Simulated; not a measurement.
**ZnO₂: a line through an energy map**

One line of a two-coordinate grid on ZnO2 (Pa-3, No. 205; 12 atoms in the cell): length along [111] over the lengths across it is varied, at volume per atom = 9.459 Å³.

Program: an electronic-structure code. Level of theory: DFT PBEsol, scalar-relativistic, plane waves, PAW. These are calculated values, not measurements.

71 further runs of the same task are left out: 71 set aside as unsound or not needed.

### Step 1. The structure to begin with

Symmetry: Pa-3, No. 205, cubic system. The conventional cell has a = 4.868 Å, b = 4.868 Å, c = 4.868 Å, α = 90.00°, β = 90.00°, γ = 90.00°. Zn (site symmetry -3) has 6 O at 2.10 Å as nearest neighbours. O (site symmetry 3) has 1 O at 1.48 Å and 3 Zn at 2.10 Å as nearest neighbours.

Structure file:

```xyz
12
Lattice="4.8680 0.0000 0.0000 0.0000 4.8680 0.0000 0.0000 0.0000 4.8680" Properties=species:S:1:pos:R:3 pbc="T T T"
Zn    0.0000    2.4340    2.4340
Zn    2.4340    2.4340    0.0000
Zn    2.4340    0.0000    2.4340
Zn    0.0000    0.0000    0.0000
O     2.0078    0.4261    4.4418
O     0.4261    4.4418    2.0078
O     4.4418    2.0078    0.4261
O     2.8601    2.8601    2.8601
O     2.0078    2.0078    2.0078
O     0.4261    2.8601    4.4418
O     4.4418    0.4261    2.8601
O     2.8601    4.4418    0.4261
```

It goes back to an entry of the Materials Project, which need not be the stable form.

It is the result of an earlier relaxation at this level (volume 9.61 Å³/atom; gap on the mesh: 2.23 eV).

### Step 2. The scan

The energy is mapped over volume and the cell's shape.

First coordinate, volume per atom: 11 values from 8.844 to 10.382 Å³. Second coordinate, length along [111] over the lengths across it, relative to the cubic cell: 11 values from 0.834 to 1.200.

Nothing else is relaxed (fractional coordinates fixed). Energies count from the relaxed crystal. Points are written as (first, second).

### Step 3. Grid point (9.459 Å³, 0.834)

The input, input.yaml:

```yaml
crystal:
  lattice:
    - [4.8592981232, -0.2853568632, -0.2853568632]
    - [-0.2853568632, 4.8592981232, -0.2853568632]
    - [-0.2853568632, -0.2853568632, 4.8592981232]
  atoms:
    - { symbol: Zn, position: [0.0, 0.5, 0.5] }
    - { symbol: Zn, position: [0.5, 0.5, 0.0] }
    - { symbol: Zn, position: [0.5, 0.0, 0.5] }
    - { symbol: Zn, position: [0.0, 0.0, 0.0] }
    - { symbol: O, position: [0.4124604578, 0.0875395422, 0.9124604578] }
    - { symbol: O, position: [0.0875395422, 0.9124604578, 0.4124604578] }
    - { symbol: O, position: [0.9124604578, 0.4124604578, 0.0875395422] }
    - { symbol: O, position: [0.5875395422, 0.5875395422, 0.5875395422] }
    - { symbol: O, position: [0.4124604578, 0.4124604578, 0.4124604578] }
    - { symbol: O, position: [0.0875395422, 0.5875395422, 0.9124604578] }
    - { symbol: O, position: [0.9124604578, 0.0875395422, 0.5875395422] }
    - { symbol: O, position: [0.5875395422, 0.9124604578, 0.0875395422] }
basis:
  ecutwfc: 520.0
kpoints:
  mp_grid: { grid: [6, 6, 6] }
hamiltonian:
  xc: pbesol
scf:
  occupations: { method: gaussian, width: 0.05 }
output:
  forces: true
  stress: true
  eigenvalues: true
```

Run with:

```bash
dft run input.yaml --threads 4 --pin off --max-ram 8192MiB --backend cpu --events-out ev --progress --plain --runs-dir out
```

Log (excerpt; [...] marks lines left out):

```text
Warning: RAYON_NUM_THREADS=4 ignored (pool sized by the plan → 4); use --threads N
[...]
Pseudopotentials: kind: paw
Pseudopotential: Zn, paw, valence charge 12, recommended cutoff 420 eV (normal), Zn.paw
Pseudopotential: O, paw, valence charge 6, recommended cutoff 420 eV (normal), O.paw
Functional definition: PBEsol
[...]
Crystal: 12 atoms, lattice volume = 113.508 Å³
Basis set: ecut = 520 eV, 3069 PW (Γ), exchange–correlation on 80×80×80 points (8 copies of the dense FFT grid, shifted against one another)
Bands: 60, of which v1, the nominal top of the filled ones, is band 48 counted from 1 (47 counted from 0)
Symmetry: 6 space group operations
Space group: R-3 (ITA 148), of the structure as read, at distance tolerance 4.8e-5 Å
k-points: 40 of 216
[...]
SCF iter   1: F=—  HF=-17597.837160 eV  |F-HF|=—  |Δ(HF+E_count)|=         —  Δρ=1.79e-2  dr2=3.15e-1  ethr=1.77e-3  ⟨swp⟩=6.7  Hψ=9833  notcnv=0  defer=20
[...]
SCF iter   9: F=-17597.743633 eV  HF=-17597.743633 eV  |F-HF|=1.97e-8  |Δ(HF+E_count)|=   7.70e-8  Δρ=3.90e-6  dr2=1.31e-8  ethr=1.04e-10  ⟨swp⟩=5.1  Hψ=9078  notcnv=0
[...]
SCF converged after 9 iterations
Free energy (F): -17597.743633 eV
[...]
E sigma→0 (E₀):  -17597.743633 eV
Fermi energy:    10.165816 eV
[...]
--- Forces (eV/Å), atoms counted from 1 ---
  atom   1  Zn     0.00000000     0.00000000    -0.00000000
  atom   2  Zn     0.00000000     0.00000000     0.00000000
  atom   3  Zn     0.00000000     0.00000000    -0.00000000
  atom   4  Zn     0.00000000     0.00000000     0.00000000
  atom   5  O      0.16725292    -1.40334606     0.25923614
  atom   6  O     -1.40334606     0.25923614     0.16725292
  atom   7  O      0.25923614     0.16725292    -1.40334606
  atom   8  O      3.97420725     3.97420725     3.97420725
[...]
--- Stress (GPa, compression-positive) ---
        4.817056      13.658889      13.658889
       13.658889       4.817056      13.658889
       13.658889      13.658889       4.817056
  P = ⅓ Tr σ = 4.8171 GPa (48.171 kbar)
--- Band table (eV; the first three rows and the last of 40) ---
[...]
```

It took 6.8 s on 4 threads of Intel Xeon Platinum 8259CL at 2.50GHz (Skylake/Cascade Lake), shared host; peak memory 0.73 GiB.

Energy on the map's scale: 150 meV/atom.

### Step 4. Grid point (9.459 Å³, 0.865)

Changes to input.yaml since step 3:

```diff
@@ -2,5 +2,5 @@
   lattice:
-    - [4.8592981232, -0.2853568632, -0.2853568632]
-    - [-0.2853568632, 4.8592981232, -0.2853568632]
-    - [-0.2853568632, -0.2853568632, 4.8592981232]
+    - [4.8530495982, -0.229564748, -0.229564748]
+    - [-0.229564748, 4.8530495982, -0.229564748]
+    - [-0.229564748, -0.229564748, 4.8530495982]
   atoms:
```

Run with:

```bash
dft run input.yaml --threads 4 --pin off --max-ram 8192MiB --backend cpu --events-out ev --progress --plain --runs-dir out
```

Log (excerpt; [...] marks lines left out):

```text
Warning: RAYON_NUM_THREADS=4 ignored (pool sized by the plan → 4); use --threads N
[...]
[... 4 set-up lines as earlier in the session ...]
[...]
Crystal: 12 atoms, lattice volume = 113.508 Å³
Basis set: ecut = 520 eV, 3045 PW (Γ), exchange–correlation on 80×80×80 points (8 copies of the dense FFT grid, shifted against one another)
Bands: 60, of which v1, the nominal top of the filled ones, is band 48 counted from 1 (47 counted from 0)
[... 2 set-up lines as earlier in the session ...]
k-points: 40 of 216
[...]
SCF iter   1: F=—  HF=-17598.471125 eV  |F-HF|=—  |Δ(HF+E_count)|=         —  Δρ=1.78e-2  dr2=3.00e-1  ethr=1.77e-3  ⟨swp⟩=6.7  Hψ=9707  notcnv=0  defer=23
[...]
SCF iter   9: F=-17598.381424 eV  HF=-17598.381424 eV  |F-HF|=2.64e-8  |Δ(HF+E_count)|=   7.28e-8  Δρ=5.31e-6  dr2=1.46e-8  ethr=1.04e-10  ⟨swp⟩=5.1  Hψ=8895  notcnv=0
[...]
SCF converged after 9 iterations
Free energy (F): -17598.381424 eV
[...]
E sigma→0 (E₀):  -17598.381424 eV
Fermi energy:    10.187258 eV
[...]
--- Forces (eV/Å), atoms counted from 1 ---
  atom   1  Zn     0.00000000     0.00000000     0.00000000
  atom   2  Zn    -0.00000000    -0.00000000     0.00000000
  atom   3  Zn     0.00000000    -0.00000000     0.00000000
  atom   4  Zn    -0.00000000     0.00000000    -0.00000000
  atom   5  O      0.16194685    -1.12668575     0.22534220
  atom   6  O     -1.12668575     0.22534220     0.16194685
  atom   7  O      0.22534220     0.16194685    -1.12668575
  atom   8  O      2.95489033     2.95489033     2.95489033
[...]
--- Stress (GPa, compression-positive) ---
        4.067255      11.051853      11.051853
       11.051853       4.067255      11.051853
       11.051853      11.051853       4.067255
  P = ⅓ Tr σ = 4.0673 GPa (40.673 kbar)
--- Band table (eV; the first three rows and the last of 40) ---
[...]
```

Wall time 6.7 s (4 threads of Intel Xeon Platinum 8259CL at 2.50GHz (Skylake/Cascade Lake), shared host); peak memory 0.76 GiB.

On the map this point reads 97 meV/atom.

### Step 5. Point (9.459 Å³, 0.897)

Changes to input.yaml since step 4:

```diff
@@ -2,5 +2,5 @@
   lattice:
-    - [4.8530495982, -0.229564748, -0.229564748]
-    - [-0.229564748, 4.8530495982, -0.229564748]
-    - [-0.229564748, -0.229564748, 4.8530495982]
+    - [4.8481552357, -0.1730647143, -0.1730647143]
+    - [-0.1730647143, 4.8481552357, -0.1730647143]
+    - [-0.1730647143, -0.1730647143, 4.8481552357]
   atoms:
```

Run with:

```bash
dft run input.yaml --threads 4 --pin off --max-ram 8192MiB --backend cpu --events-out ev --progress --plain --runs-dir out
```

Log (excerpt; [...] marks lines left out):

```text
[...]
SCF converged after 9 iterations
Free energy (F): -17598.882441 eV
[...]
E sigma→0 (E₀):  -17598.882441 eV
Fermi energy:    10.215010 eV
[...]
--- Forces (eV/Å), atoms counted from 1 ---
  atom   1  Zn    -0.00000000     0.00000000     0.00000000
  atom   2  Zn     0.00000000    -0.00000000    -0.00000000
  atom   3  Zn    -0.00000000    -0.00000000    -0.00000000
  atom   4  Zn     0.00000000     0.00000000    -0.00000000
  atom   5  O      0.13506151    -0.83253243     0.17769296
  atom   6  O     -0.83253243     0.17769296     0.13506151
  atom   7  O      0.17769296     0.13506151    -0.83253243
  atom   8  O      2.05130345     2.05130345     2.05130345
[...]
--- Stress (GPa, compression-positive) ---
        3.512271       8.331930       8.331929
        8.331929       3.512271       8.331930
        8.331930       8.331929       3.512271
  P = ⅓ Tr σ = 3.5123 GPa (35.123 kbar)
--- Band table (eV; the first three rows and the last of 40) ---
[...]
```

Run time: 6.7 s. Hardware: 4 threads of Intel Xeon Platinum 8259CL at 2.50GHz (Skylake/Cascade Lake), shared host; peak memory 0.75 GiB.

Energy on the map's scale: 55 meV/atom.

### Step 6. Point (9.459 Å³, 0.930)

Changes to input.yaml since step 5:

```diff
@@ -2,5 +2,5 @@
   lattice:
-    - [4.8481552357, -0.1730647143, -0.1730647143]
-    - [-0.1730647143, 4.8481552357, -0.1730647143]
-    - [-0.1730647143, -0.1730647143, 4.8481552357]
+    - [4.8446495103, -0.1160810962, -0.1160810962]
+    - [-0.1160810962, 4.8446495103, -0.1160810962]
+    - [-0.1160810962, -0.1160810962, 4.8446495103]
   atoms:
```

Run with:

```bash
dft run input.yaml --threads 4 --pin off --max-ram 8192MiB --backend cpu --events-out ev --progress --plain --runs-dir out
```

Log (excerpt; [...] marks lines left out):

```text
Warning: RAYON_NUM_THREADS=4 ignored (pool sized by the plan → 4); use --threads N
[...]
[... 4 set-up lines as earlier in the session ...]
[...]
Crystal: 12 atoms, lattice volume = 113.508 Å³
Basis set: ecut = 520 eV, 3021 PW (Γ), exchange–correlation on 80×80×80 points (8 copies of the dense FFT grid, shifted against one another)
Bands: 60, of which v1, the nominal top of the filled ones, is band 48 counted from 1 (47 counted from 0)
[... 2 set-up lines as earlier in the session ...]
k-points: 40 of 216
[...]
SCF iter   1: F=—  HF=-17599.328925 eV  |F-HF|=—  |Δ(HF+E_count)|=         —  Δρ=1.79e-2  dr2=2.95e-1  ethr=1.77e-3  ⟨swp⟩=6.6  Hψ=9596  notcnv=0  defer=28
[...]
SCF iter   8: F=-17599.240512 eV  HF=-17599.240512 eV  |F-HF|=1.04e-7  |Δ(HF+E_count)|=   4.42e-8  Δρ=7.25e-6  dr2=5.19e-8  ethr=1.04e-10  ⟨swp⟩=7.7  Hψ=9509  notcnv=0
[...]
SCF converged after 8 iterations
Free energy (F): -17599.240512 eV
[...]
E sigma→0 (E₀):  -17599.240512 eV
Fermi energy:    10.248664 eV
[...]
--- Forces (eV/Å), atoms counted from 1 ---
  atom   1  Zn    -0.00000000     0.00000000     0.00000000
  atom   2  Zn     0.00000000     0.00000000    -0.00000000
  atom   3  Zn    -0.00000000    -0.00000000    -0.00000000
  atom   4  Zn     0.00000000     0.00000000     0.00000000
  atom   5  O      0.08859789    -0.53215407     0.11522010
  atom   6  O     -0.53215407     0.11522010     0.08859789
  atom   7  O      0.11522010     0.08859789    -0.53215407
  atom   8  O      1.27055045     1.27055045     1.27055045
[...]
--- Stress (GPa, compression-positive) ---
        3.134011       5.562781       5.562781
        5.562781       3.134011       5.562781
        5.562781       5.562781       3.134011
  P = ⅓ Tr σ = 3.1340 GPa (31.340 kbar)
--- Band table (eV; the first three rows and the last of 40) ---
[...]
```

It took 6.2 s on 4 threads of Intel Xeon Platinum 8259CL at 2.50GHz (Skylake/Cascade Lake), shared host; peak memory 0.75 GiB.

Energy on the map's scale: 25 meV/atom.

### Step 7. The run at (9.459 Å³, 0.964)

Changes to input.yaml since step 6:

```diff
@@ -2,5 +2,5 @@
   lattice:
-    - [4.8446495103, -0.1160810962, -0.1160810962]
-    - [-0.1160810962, 4.8446495103, -0.1160810962]
-    - [-0.1160810962, -0.1160810962, 4.8446495103]
+    - [4.8425301596, -0.0583201183, -0.0583201183]
+    - [-0.0583201183, 4.8425301596, -0.0583201183]
+    - [-0.0583201183, -0.0583201183, 4.8425301596]
   atoms:
```

Run with:

```bash
dft run input.yaml --threads 4 --pin off --max-ram 8192MiB --backend cpu --events-out ev --progress --plain --runs-dir out
```

Log (excerpt; [...] marks lines left out):

```text
Warning: RAYON_NUM_THREADS=4 ignored (pool sized by the plan → 4); use --threads N
[...]
[... 4 set-up lines as earlier in the session ...]
[...]
Crystal: 12 atoms, lattice volume = 113.508 Å³
Basis set: ecut = 520 eV, 3029 PW (Γ), exchange–correlation on 80×80×80 points (8 copies of the dense FFT grid, shifted against one another)
Bands: 60, of which v1, the nominal top of the filled ones, is band 48 counted from 1 (47 counted from 0)
[... 2 set-up lines as earlier in the session ...]
k-points: 40 of 216
[...]
SCF iter   1: F=—  HF=-17599.544084 eV  |F-HF|=—  |Δ(HF+E_count)|=         —  Δρ=1.80e-2  dr2=2.96e-1  ethr=1.77e-3  ⟨swp⟩=6.7  Hψ=9685  notcnv=0  defer=36
[...]
SCF iter   8: F=-17599.455608 eV  HF=-17599.455608 eV  |F-HF|=7.69e-9  |Δ(HF+E_count)|=   2.86e-8  Δρ=2.44e-6  dr2=1.35e-8  ethr=1.04e-10  ⟨swp⟩=6.8  Hψ=8989  notcnv=0
[...]
SCF converged after 8 iterations
Free energy (F): -17599.455608 eV
[...]
E sigma→0 (E₀):  -17599.455608 eV
Fermi energy:    10.292664 eV
[...]
--- Forces (eV/Å), atoms counted from 1 ---
  atom   1  Zn    -0.00000000    -0.00000000     0.00000000
  atom   2  Zn    -0.00000000     0.00000000     0.00000000
  atom   3  Zn     0.00000000     0.00000000     0.00000000
  atom   4  Zn    -0.00000000    -0.00000000     0.00000000
  atom   5  O      0.02282849    -0.23146724     0.03584067
  atom   6  O     -0.23146724     0.03584067     0.02282849
  atom   7  O      0.03584067     0.02282849    -0.23146724
  atom   8  O      0.60769005     0.60769005     0.60769005
[...]
--- Stress (GPa, compression-positive) ---
        2.915694       2.770555       2.770555
        2.770555       2.915694       2.770555
        2.770555       2.770555       2.915694
  P = ⅓ Tr σ = 2.9157 GPa (29.157 kbar)
--- Band table (eV; the first three rows and the last of 40) ---
[...]
```

Run time: 5.7 s. Hardware: 4 threads of Intel Xeon Platinum 8259CL at 2.50GHz (Skylake/Cascade Lake), shared host; peak memory 0.75 GiB.

Energy on the map's scale: 7 meV/atom.

### Step 8. Grid point (9.459 Å³, 1.000)

Changes to input.yaml since step 7:

```diff
@@ -2,5 +2,5 @@
   lattice:
-    - [4.8425301596, -0.0583201183, -0.0583201183]
-    - [-0.0583201183, 4.8425301596, -0.0583201183]
-    - [-0.0583201183, -0.0583201183, 4.8425301596]
+    - [4.8418220492, 0.0, 0.0]
+    - [0.0, 4.8418220492, 0.0]
+    - [0.0, 0.0, 4.8418220492]
   atoms:
```

Run with:

```bash
dft run input.yaml --threads 4 --pin off --max-ram 8192MiB --backend cpu --events-out ev --progress --plain --runs-dir out
```

Log (excerpt; [...] marks lines left out):

```text
Warning: RAYON_NUM_THREADS=4 ignored (pool sized by the plan → 4); use --threads N
[...]
[... 4 set-up lines as earlier in the session ...]
[...]
Crystal: 12 atoms, lattice volume = 113.508 Å³
Basis set: ecut = 520 eV, 3071 PW (Γ), exchange–correlation on 80×80×80 points (8 copies of the dense FFT grid, shifted against one another)
Bands: 60, of which v1, the nominal top of the filled ones, is band 48 counted from 1 (47 counted from 0)
Symmetry: 24 space group operations
Space group: Pa-3 (ITA 205), of the structure as read, at distance tolerance 4.8e-5 Å
k-points: 24 of 216
[...]
SCF iter   1: F=—  HF=-17599.614900 eV  |F-HF|=—  |Δ(HF+E_count)|=         —  Δρ=1.80e-2  dr2=2.95e-1  ethr=1.77e-3  ⟨swp⟩=6.8  Hψ=5804  notcnv=0  defer=20
[...]
SCF iter   7: F=-17599.526838 eV  HF=-17599.526838 eV  |F-HF|=9.29e-8  |Δ(HF+E_count)|=   4.41e-7  Δρ=1.02e-5  dr2=8.04e-8  ethr=1.04e-10  ⟨swp⟩=9.0  Hψ=6336  notcnv=0
[...]
SCF converged after 7 iterations
Free energy (F): -17599.526838 eV
[...]
E sigma→0 (E₀):  -17599.526838 eV
Fermi energy:    10.345069 eV
[...]
--- Forces (eV/Å), atoms counted from 1 ---
  atom   1  Zn     0.00000000    -0.00000000    -0.00000000
  atom   2  Zn     0.00000000    -0.00000000     0.00000000
  atom   3  Zn     0.00000000    -0.00000000    -0.00000000
  atom   4  Zn     0.00000000    -0.00000000    -0.00000000
  atom   5  O     -0.06188590     0.06188590    -0.06188590
  atom   6  O      0.06188590    -0.06188590    -0.06188590
  atom   7  O     -0.06188590    -0.06188590     0.06188590
  atom   8  O      0.06188590     0.06188590     0.06188590
[...]
--- Stress (GPa, compression-positive) ---
        2.845860       0.000000       0.000000
        0.000000       2.845860       0.000000
        0.000000       0.000000       2.845860
  P = ⅓ Tr σ = 2.8459 GPa (28.459 kbar)
--- Band table (eV; the first three rows and the last of 24) ---
[...]
```

Run time: 3.7 s. Hardware: 4 threads of Intel Xeon Platinum 8259CL at 2.50GHz (Skylake/Cascade Lake), shared host; peak memory 0.69 GiB.

Energy on the map's scale: 1.3 meV/atom.

### Step 9. Point (9.459 Å³, 1.037)

Changes to input.yaml since step 8:

```diff
@@ -2,5 +2,5 @@
   lattice:
-    - [4.8418220492, 0.0, 0.0]
-    - [0.0, 4.8418220492, 0.0]
-    - [0.0, 0.0, 4.8418220492]
+    - [4.8425388786, 0.0591545199, 0.0591545199]
+    - [0.0591545199, 4.8425388786, 0.0591545199]
+    - [0.0591545199, 0.0591545199, 4.8425388786]
   atoms:
```

Run with:

```bash
dft run input.yaml --threads 4 --pin off --max-ram 8192MiB --backend cpu --events-out ev --progress --plain --runs-dir out
```

Log (excerpt; [...] marks lines left out):

```text
[...]
SCF converged after 8 iterations
Free energy (F): -17599.456110 eV
[...]
E sigma→0 (E₀):  -17599.456110 eV
Fermi energy:    10.160028 eV
[...]
--- Forces (eV/Å), atoms counted from 1 ---
  atom   1  Zn     0.00000000     0.00000000     0.00000000
  atom   2  Zn     0.00000000    -0.00000000    -0.00000000
  atom   3  Zn    -0.00000000    -0.00000000    -0.00000000
  atom   4  Zn     0.00000000     0.00000000     0.00000000
  atom   5  O     -0.16578846     0.34273677    -0.17976600
  atom   6  O      0.34273677    -0.17976600    -0.16578846
  atom   7  O     -0.17976600    -0.16578846     0.34273677
  atom   8  O     -0.37398742    -0.37398742    -0.37398742
[...]
--- Stress (GPa, compression-positive) ---
        2.912410      -2.729601      -2.729600
       -2.729600       2.912410      -2.729601
       -2.729601      -2.729600       2.912410
  P = ⅓ Tr σ = 2.9124 GPa (29.124 kbar)
--- Band table (eV; the first three rows and the last of 40) ---
[...]
```

Wall time 5.6 s (4 threads of Intel Xeon Platinum 8259CL at 2.50GHz (Skylake/Cascade Lake), shared host); peak memory 0.76 GiB.

On the map this point reads 7 meV/atom.

### Step 10. Point (9.459 Å³, 1.075)

Changes to input.yaml since step 9:

```diff
@@ -2,5 +2,5 @@
   lattice:
-    - [4.8425388786, 0.0591545199, 0.0591545199]
-    - [0.0591545199, 4.8425388786, 0.0591545199]
-    - [0.0591545199, 0.0591545199, 4.8425388786]
+    - [4.8446956083, 0.1189317244, 0.1189317244]
+    - [0.1189317244, 4.8446956083, 0.1189317244]
+    - [0.1189317244, 0.1189317244, 4.8446956083]
   atoms:
```

Run with:

```bash
dft run input.yaml --threads 4 --pin off --max-ram 8192MiB --backend cpu --events-out ev --progress --plain --runs-dir out
```

Log (excerpt; [...] marks lines left out):

```text
[...]
SCF converged after 9 iterations
Free energy (F): -17599.246976 eV
[...]
E sigma→0 (E₀):  -17599.246976 eV
Fermi energy:    9.939664 eV
[...]
--- Forces (eV/Å), atoms counted from 1 ---
  atom   1  Zn    -0.00000000    -0.00000000    -0.00000000
  atom   2  Zn     0.00000000     0.00000000     0.00000000
  atom   3  Zn     0.00000000     0.00000000     0.00000000
  atom   4  Zn     0.00000000     0.00000000     0.00000000
  atom   5  O     -0.28811209     0.60301749    -0.31825545
  atom   6  O      0.60301749    -0.31825545    -0.28811209
  atom   7  O     -0.31825545    -0.28811209     0.60301749
  atom   8  O     -0.70274993    -0.70274993    -0.70274993
[...]
--- Stress (GPa, compression-positive) ---
        3.105593      -5.373087      -5.373086
       -5.373086       3.105593      -5.373087
       -5.373087      -5.373086       3.105593
  P = ⅓ Tr σ = 3.1056 GPa (31.056 kbar)
--- Band table (eV; the first three rows and the last of 40) ---
[...]
```

Wall time 6.8 s (4 threads of Intel Xeon Platinum 8259CL at 2.50GHz (Skylake/Cascade Lake), shared host); peak memory 0.75 GiB.

Energy on the map's scale: 25 meV/atom.

(Part 1 of 2 ends here.)
